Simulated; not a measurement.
# ScHg: what the sphere radii change

Aim: hold ScHg and all else fixed and vary the sphere radii, to see how far energy and properties move.

Computed with an electronic-structure code (DFT, LDA, all-electron LAPW, scalar-relativistic, unless a step's input says otherwise).

1 further run of the same task is left out (it didn't finish).

### Step 1. The starting structure

Symmetry: Pm-3m, No. 221, cubic system. Conventional cell: a = 3.506 Å, b = 3.506 Å, c = 3.506 Å, α = 90.00°, β = 90.00°, γ = 90.00°. Around Sc (site symmetry m-3m) lie 8 Hg at 3.04 Å. Hg (site symmetry m-3m) has 8 Sc at 3.04 Å as nearest neighbours.

Structure file:

```
CELL_PARAMETERS angstrom
3.50559 0.00000 0.00000
0.00000 3.50559 0.00000
0.00000 0.00000 3.50559
ATOMIC_POSITIONS crystal
Sc 0.50000 0.50000 0.50000
Hg 0.00000 0.00000 0.00000
```

Structure from a Materials Project entry, not relaxed further.

Atoms are numbered in the order of the input: Sc1, Hg2.

### Step 2. With all sphere radii typed as 0.911 Å

input.yaml

```yaml
crystal:
  lattice:
    - [3.50559208, 0.0, 0.0]
    - [0.0, 3.50559208, 0.0]
    - [0.0, 0.0, 3.50559208]
  atoms:
    - { symbol: Sc, position: [0.5, 0.5, 0.5] }
    - { symbol: Hg, position: [0.0, 0.0, 0.0] }
kpoints:
  mp_grid: { grid: [9, 9, 9] }
scf:
  occupations: { method: fermi_dirac, width: 0.05 }
hamiltonian:
  xc: lda
  pseudopotentials:
    kind: all_electron
    lapw: { basis_error: 0.00025, muffin_tin_radii: { Sc: 0.911, Hg: 0.911 } }
output:
  forces: true
  stress: true
  eigenvalues: true
```

Started as:

```bash
> dft run input.yaml --threads 1 --pin off --max-ram 2048MiB --backend cpu --events-out ev --progress --plain --runs-dir out
```

The program printed (excerpt; [...] marks lines left out):

```text
LAPW: plane waves up to 15.082 Å⁻¹, error target 2.5e-4 eV per atom; small_component_spin mean_spin; Sc in spheres of 0.911 Å, 19 of its electrons in bands, Dirac shells []; Hg in spheres of 0.911 Å, 52 of its electrons in bands, Dirac shells []
[...]
Pseudopotentials: kind: all_electron
Pseudopotential: Sc, LAPW, valence charge 19, Koelling and Harmon's equation, gaussian nucleus
Pseudopotential: Hg, LAPW, valence charge 52, Koelling and Harmon's equation, gaussian nucleus
Functional definition: SPW92
[...]
Crystal: 2 atoms, lattice volume = 43.081 Å³
Basis set: ecut = 866.6681316770345 eV, 2517 PW (Γ), exchange–correlation at level 2
Bands: 43, of which v1, the nominal top of the filled ones, is band 36 counted from 1 (35 counted from 0)
Symmetry: 48 space group operations
Space group: Pm-3m (ITA 221), of the structure as read, at distance tolerance 3.5e-5 Å
k-points: 35 of 729
[...]
SCF iter   1: F=—  HF=-554289.434806 eV  |F-HF|=—  |Δ(HF+E_count)|=         —  Δρ=4.57e-2  dr2=1.24e0  ethr=1.74e-3  ⟨swp⟩=2.0  Hψ=9589  notcnv=0
[...]
the basis was enlarged: its passes take 152.5 KiB over the memory plan, 1 of 1 planned eigensolver slots
[...]
SCF iter   9: F=-554288.991562 eV  HF=-554288.991562 eV  |F-HF|=3.97e-8  |Δ(HF+E_count)|=   1.21e-8  Δρ=1.04e-5  dr2=4.67e-8  ethr=4.19e-10  ⟨swp⟩=3.0  Hψ=4413  notcnv=0
[...]
SCF converged after 9 iterations
Free energy (F): -554288.991562 eV
[...]
E sigma→0 (E₀):  -554288.981382 eV
Entropy (-TS):   -0.020359 eV (-10.180 meV/atom)
Fermi energy:    15.765174 eV
[...]
--- Forces (eV/Å), atoms counted from 1 ---
  atom   1  Sc     0.00000000    -0.00000000    -0.00000000
  atom   2  Hg    -0.00000000    -0.00000000     0.00000000
[...]
--- Stress (GPa, compression-positive) ---
       -5.575613      -0.000000       0.000000
       -0.000000      -5.575613      -0.000000
        0.000000      -0.000000      -5.575613
  P = ⅓ Tr σ = -5.5756 GPa (-55.756 kbar)
--- Band table (eV; the first three rows and the last of 35) ---
[...]
```

Run time: 86 s. Hardware: 1 thread of Arm Neoverse V1, shared host.

Read from it: pressure -5.58 GPa; no gap.

### Step 3. With all sphere radii typed as 1.093 Å

input.yaml, as its differences from that of step 2:

```diff
@@ -16,3 +16,3 @@
     kind: all_electron
-    lapw: { basis_error: 0.00025, muffin_tin_radii: { Sc: 0.911, Hg: 0.911 } }
+    lapw: { basis_error: 0.00025, muffin_tin_radii: { Sc: 1.093, Hg: 1.093 } }
 output:
```

Started as:

```bash
> dft run input.yaml --threads 1 --pin off --max-ram 2048MiB --backend cpu --events-out ev --progress --plain --runs-dir out
```

The program printed (excerpt; [...] marks lines left out):

```text
LAPW: plane waves up to 11.969 Å⁻¹, error target 2.5e-4 eV per atom; small_component_spin mean_spin; Sc in spheres of 1.093 Å, 19 of its electrons in bands, Dirac shells []; Hg in spheres of 1.093 Å, 52 of its electrons in bands, Dirac shells []
[...]
[... 4 set-up lines as earlier in the session ...]
[...]
Crystal: 2 atoms, lattice volume = 43.081 Å³
Basis set: ecut = 545.8343798192766 eV, 1237 PW (Γ), exchange–correlation at level 2
Bands: 43, of which v1, the nominal top of the filled ones, is band 36 counted from 1 (35 counted from 0)
[... 2 set-up lines as earlier in the session ...]
k-points: 35 of 729
[...]
the basis was enlarged: its passes take 200.0 KiB over the memory plan, 1 of 1 planned eigensolver slots
[...]
SCF iter  10: F=-554288.991575 eV  HF=-554288.991575 eV  |F-HF|=6.98e-10  |Δ(HF+E_count)|=   3.07e-8  Δρ=1.83e-6  dr2=1.15e-9  ethr=1.03e-10  ⟨swp⟩=2.1  Hψ=4414  notcnv=0
[...]
SCF converged after 10 iterations
Free energy (F): -554288.991575 eV
[...]
E sigma→0 (E₀):  -554288.981395 eV
Entropy (-TS):   -0.020360 eV (-10.180 meV/atom)
Fermi energy:    15.765200 eV
[...]
--- Forces (eV/Å), atoms counted from 1 ---
  atom   1  Sc     0.00000000     0.00000000     0.00000000
  atom   2  Hg    -0.00000000     0.00000000    -0.00000000
[...]
--- Stress (GPa, compression-positive) ---
       -5.576712      -0.000000       0.000000
       -0.000000      -5.576712       0.000000
        0.000000       0.000000      -5.576712
  P = ⅓ Tr σ = -5.5767 GPa (-55.767 kbar)
--- Band table (eV; the first three rows and the last of 35) ---
[...]
```

It took 44 s on 1 thread of Arm Neoverse V1, shared host.

This run gives: pressure -5.58 GPa; no gap.

### Step 4. With all sphere radii typed as 1.275 Å

input.yaml, as its differences from that of step 3:

```diff
@@ -16,3 +16,3 @@
     kind: all_electron
-    lapw: { basis_error: 0.00025, muffin_tin_radii: { Sc: 1.093, Hg: 1.093 } }
+    lapw: { basis_error: 0.00025, muffin_tin_radii: { Sc: 1.275, Hg: 1.275 } }
 output:
```

Started as:

```bash
> dft run input.yaml --threads 1 --pin off --max-ram 2048MiB --backend cpu --events-out ev --progress --plain --runs-dir out
```

The program printed (excerpt; [...] marks lines left out):

```text
LAPW: plane waves up to 9.976 Å⁻¹, error target 2.5e-4 eV per atom; small_component_spin mean_spin; Sc in spheres of 1.275 Å, 17 of its electrons in bands, Dirac shells []; Hg in spheres of 1.275 Å, 50 of its electrons in bands, Dirac shells []
[...]
[... 1 set-up line as earlier in the session ...]
Pseudopotential: Sc, LAPW, valence charge 17, Koelling and Harmon's equation, gaussian nucleus
Pseudopotential: Hg, LAPW, valence charge 50, Koelling and Harmon's equation, gaussian nucleus
[... 1 set-up line as earlier in the session ...]
[...]
Crystal: 2 atoms, lattice volume = 43.081 Å³
Basis set: ecut = 379.205401290216 eV, 739 PW (Γ), exchange–correlation at level 2
Bands: 41, of which v1, the nominal top of the filled ones, is band 34 counted from 1 (33 counted from 0)
[... 2 set-up lines as earlier in the session ...]
k-points: 35 of 729
[...]
SCF iter   1: F=—  HF=-554289.434807 eV  |F-HF|=—  |Δ(HF+E_count)|=         —  Δρ=3.10e-2  dr2=5.28e-1  ethr=7.88e-4  ⟨swp⟩=2.1  Hψ=8606  notcnv=0
[...]
the basis was enlarged: its passes take 141.0 KiB over the memory plan, 1 of 1 planned eigensolver slots
[...]
SCF iter  10: F=-554288.991589 eV  HF=-554288.991589 eV  |F-HF|=1.20e-8  |Δ(HF+E_count)|=   5.11e-8  Δρ=3.01e-6  dr2=8.86e-9  ethr=1.44e-10  ⟨swp⟩=2.0  Hψ=4202  notcnv=0
[...]
SCF converged after 10 iterations
Free energy (F): -554288.991589 eV
[...]
E sigma→0 (E₀):  -554288.981408 eV
Entropy (-TS):   -0.020362 eV (-10.181 meV/atom)
Fermi energy:    15.765164 eV
[...]
--- Forces (eV/Å), atoms counted from 1 ---
  atom   1  Sc     0.00000000    -0.00000000     0.00000000
  atom   2  Hg    -0.00000000     0.00000000     0.00000000
[...]
--- Stress (GPa, compression-positive) ---
       -5.577361      -0.000000       0.000000
       -0.000000      -5.577361       0.000000
        0.000000       0.000000      -5.577361
  P = ⅓ Tr σ = -5.5774 GPa (-55.774 kbar)
--- Band table (eV; the first three rows and the last of 35) ---
[...]
```

Wall time 24 s (1 thread of Arm Neoverse V1, shared host).

Result: pressure -5.58 GPa; no gap.

### Step 5. All runs together

| sphere radius (Å) | energy from the first row (meV/atom) | pressure (GPa) | SCF cycles, all passes | time |
| --- | --- | --- | --- | --- |
| all sphere radii typed as 0.911 Å | 0.00 | -5.58 | 9 | 86 s |
| all sphere radii typed as 1.093 Å | -0.01 | -5.58 | 10 | 44 s |
| all sphere radii typed as 1.275 Å | -0.01 | -5.58 | 10 | 24 s |

Energies are those extrapolated to zero smearing.

### Step 6. Outcome

| quantity | value |
| --- | --- |
| largest change of energy from «all sphere radii typed as 0.911 Å» (zero smearing) | 0.0 meV/atom (all sphere radii typed as 1.275 Å) |
| pressure, in all runs (LAPW) | -5.58 GPa |

Across the runs the energy spans 0.0 meV/atom. A complete basis would give the same answer for any radius, so the spread shows part of the basis error. The pressure spans under 0.01 GPa (LAPW). Spin-orbit coupling is left out, though the cell holds Hg; in elements this heavy it can shift bands and gaps by tenths of an eV.
